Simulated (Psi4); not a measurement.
**A workflow on NaBr (SMILES [Na][Br])**

Aim: a geometry optimisation (HF/6-31G**), then the harmonic vibrations of NaBr. 

The results are computed with Psi4 1.11.

**Measured values to compare with.**

Huber and Herzberg, Constants of Diatomic Molecules quotes, for the gas: bond length 2.50204 Å.

How close the calculation comes is told below.

**1. Starting point**

NaBr has 2 atoms, charge 0, and is taken as a singlet. As SMILES, `[Na][Br]`. The coordinates come from a PBE0-D4/def2-TZVP relaxation. The run starts from this shape.

Bond lengths: Na1–Br2 2.507 Å.

**2. A structure relaxation at HF/6-31G(d,p) (density fitting with def2-universal-jkfit, Cartesian functions) (run 1)**

The input, brna.xyz:

```xyz
2
BrNa
Na     1.067110    -0.379380     0.537360
Br    -1.067110     0.379380    -0.537360
```

The input, run_ase.py:

```python
import numpy as np
from ase.calculators.psi4 import Psi4
from ase.io import read
from ase.optimize import LBFGS

atoms = read('brna.xyz')
calc = Psi4(atoms=atoms, method='hf', basis='6-31G**', memory='1600MB', num_threads=1, charge=0, multiplicity=1, label='calc')
calc.psi4.set_options({'df_basis_scf': 'def2-universal-jkfit'})
atoms.calc = calc

opt = LBFGS(atoms)
done = opt.run(fmax=0.02, steps=40)
print('converged:', done)
for s, p in zip(atoms.symbols, atoms.positions):
    print(f'{s:2s} {p[0]:12.6f} {p[1]:12.6f} {p[2]:12.6f}')
```

Launch:

```sh
$ python run_ase.py
```

calc.dat, shortened:

```text
[...]
  Running in c1 symmetry.
[...]
  Nuclear repulsion =   80.097955697863910
[...]
  Multiplicity = 1
[...]
  Nalpha       = 23
  Nbeta        = 23
[...]
    Number of basis functions: 54
[...]
   @DF-RHF iter   1: -2733.74518553901999   -1.86980e+00   2.44807e-02 ADIIS/DIIS
[...]
   @DF-RHF iter  10: -2734.03200058382163   -5.45697e-12   3.47231e-09 DIIS
[...]
    Orbital Energies [Eh]
    ---------------------
    Doubly Occupied:
       1A   -489.919893     2A    -65.082352     3A    -58.442967
       4A    -58.442816     5A    -58.442816     6A    -40.529011
       7A     -9.738431     8A     -7.346857     9A     -7.345420
      10A     -7.345420    11A     -3.065610    12A     -3.065127
      13A     -3.065127    14A     -3.063855    15A     -3.063854
      16A     -2.842951    17A     -1.564865    18A     -1.564865
      19A     -1.564335    20A     -0.880383    21A     -0.345058
      22A     -0.326736    23A     -0.326736
[...]
  @DF-RHF Final Energy: -2734.03200058382163
   => Energetics <=
    Nuclear Repulsion Energy =             80.0979556978639096
    One-Electron Energy =               -3973.5089451730677865
    Two-Electron Energy =                1159.3789888913820505
    Total Energy =                      -2734.0320005838216275
[...]
 Multipole Moments:
 ------------------------------------------------------------------------------------
     Multipole            Electronic (a.u.)      Nuclear  (a.u.)        Total (a.u.)
 ------------------------------------------------------------------------------------
 L = 1.  Multiply by 2.5417464519 to convert [e a0] to [Debye]
 Dipole X            :          0.7047573            2.5479670            3.2527243
 Dipole Y            :         -0.2505560           -0.9058557           -1.1564118
 Dipole Z            :          0.3548916            1.2830688            1.6379604
 Magnitude           :                                                    3.8210493
[...]
  -Total Gradient:
     Atom            X                  Y                   Z
    ------   -----------------  -----------------  -----------------
       1       -0.000188804055     0.000067121836    -0.000095073023
       2        0.000188804124    -0.000067121900     0.000095073036
[...]
```

The script printed:

```text
Step     Time          Energy          fmax
LBFGS:    0 hh:mm:ss   -74396.795860        0.229832
LBFGS:    1 hh:mm:ss   -74396.797232        0.188409
LBFGS:    2 hh:mm:ss   -74396.800171        0.011405
converged: True
Na     1.082618    -0.384893     0.545169
Br    -1.082618     0.384893    -0.545169
```

Wall time 2.5 s (1 thread of Intel Xeon 6975P-C (Granite Rapids), shared host); peak memory 0.28 GiB.

The path in brief:

```
step  energy from the first frame kept (eV)  largest force (eV/Å)
   0                                 0.0000                0.2298
   1                                -0.0014                0.1884
   2                                -0.0043                0.0114
```

After the run. Bond lengths: Na1–Br2 2.544 Å.

**3. Vibrational wavenumbers at HF/6-31G(d,p) (density fitting with def2-universal-jkfit, Cartesian functions) (run 2)**

The input, brna.xyz:

```xyz
2
BrNa
Na     1.091128    -0.387919     0.549455
Br    -1.074107     0.381868    -0.540883
```

The input, brna_ase.py:

```python
import numpy as np
from ase.calculators.psi4 import Psi4
from ase.io import read
from ase.vibrations import Vibrations

atoms = read('brna.xyz')
calc = Psi4(atoms=atoms, method='hf', basis='6-31G**', memory='1600MB', num_threads=1, charge=0, multiplicity=1, label='brna', reference='rhf')
calc.psi4.set_options({'df_basis_scf': 'def2-universal-jkfit'})
atoms.calc = calc

vib = Vibrations(atoms, delta=0.02)
vib.run()
vib.summary()
```

Launch:

```sh
$ python brna_ase.py
```

brna.dat, shortened:

```text
[...]
  Running in c1 symmetry.
[...]
  Nuclear repulsion =   80.366804241145559
[...]
  Multiplicity = 1
[...]
  Nalpha       = 23
  Nbeta        = 23
[...]
    Number of basis functions: 54
[...]
   @DF-RHF iter   1: -2733.74525086094218   -1.86885e+00   2.44822e-02 ADIIS/DIIS
[...]
   @DF-RHF iter  10: -2734.03198946138309   -4.54747e-13   3.46582e-09 DIIS
[...]
    Orbital Energies [Eh]
    ---------------------
    Doubly Occupied:
       1A   -489.920105     2A    -65.082585     3A    -58.443197
       4A    -58.443048     5A    -58.443048     6A    -40.528290
       7A     -9.738684     8A     -7.347111     9A     -7.345677
      10A     -7.345677    11A     -3.065857    12A     -3.065376
      13A     -3.065376    14A     -3.064116    15A     -3.064115
      16A     -2.842400    17A     -1.564290    18A     -1.564290
      19A     -1.563836    20A     -0.880805    21A     -0.345487
      22A     -0.327114    23A     -0.327114
[...]
  @DF-RHF Final Energy: -2734.03198946138309
   => Energetics <=
    Nuclear Repulsion Energy =             80.3668042411455588
    One-Electron Energy =               -3974.0423953855533910
    Two-Electron Energy =                1159.6436016830248263
    Total Energy =                      -2734.0319894613830911
[...]
 Multipole Moments:
 ------------------------------------------------------------------------------------
     Multipole            Electronic (a.u.)      Nuclear  (a.u.)        Total (a.u.)
 ------------------------------------------------------------------------------------
 L = 1.  Multiply by 2.5417464519 to convert [e a0] to [Debye]
 Dipole X            :          0.7034438            2.5479670            3.2514107
 Dipole Y            :         -0.2500892           -0.9058563           -1.1559456
 Dipole Z            :          0.3477326            1.2595334            1.6072660
 Magnitude           :                                                    3.8067290
[...]
  -Total Gradient:
     Atom            X                  Y                   Z
    ------   -----------------  -----------------  -----------------
       1       -0.000996320793     0.000354209659    -0.000492508028
       2        0.000996320750    -0.000354209690     0.000492508031
[...]
```

Standard output:

```text
---------------------
  #    meV     cm^-1
---------------------
  0    1.1i      8.7i
  1    1.0i      8.3i
  2    0.0i      0.0i
  3    0.0       0.0
  4    0.0       0.0
  5   36.3     292.8
---------------------
Zero-point energy: 0.018 eV
```

It took 8.1 s on 1 thread of Intel Xeon 6975P-C (Granite Rapids), shared host; peak memory 0.31 GiB.

**4. Results**

```
                                  quantity           value
run 1, HF/6-31G**: total energy at the end  -2734.03200 Eh
          run 1, HF/6-31G**: dipole moment          9.71 D
            run 1, HF/6-31G**: HOMO energy        -8.89 eV
            run 1, HF/6-31G**: LUMO energy        -0.49 eV
          run 1, HF/6-31G**: HOMO–LUMO gap         8.40 eV
            run 1, HF/6-31G**: bond length         2.544 Å
```

What this shows: The optimisation (run 1, HF/6-31G**) took 2 steps and changed the energy by -0.004 eV. The measured bond length is 2.502 Å (Huber and Herzberg, Constants of Diatomic Molecules); the computed value is 0.042 Å (1.7 %) too high.
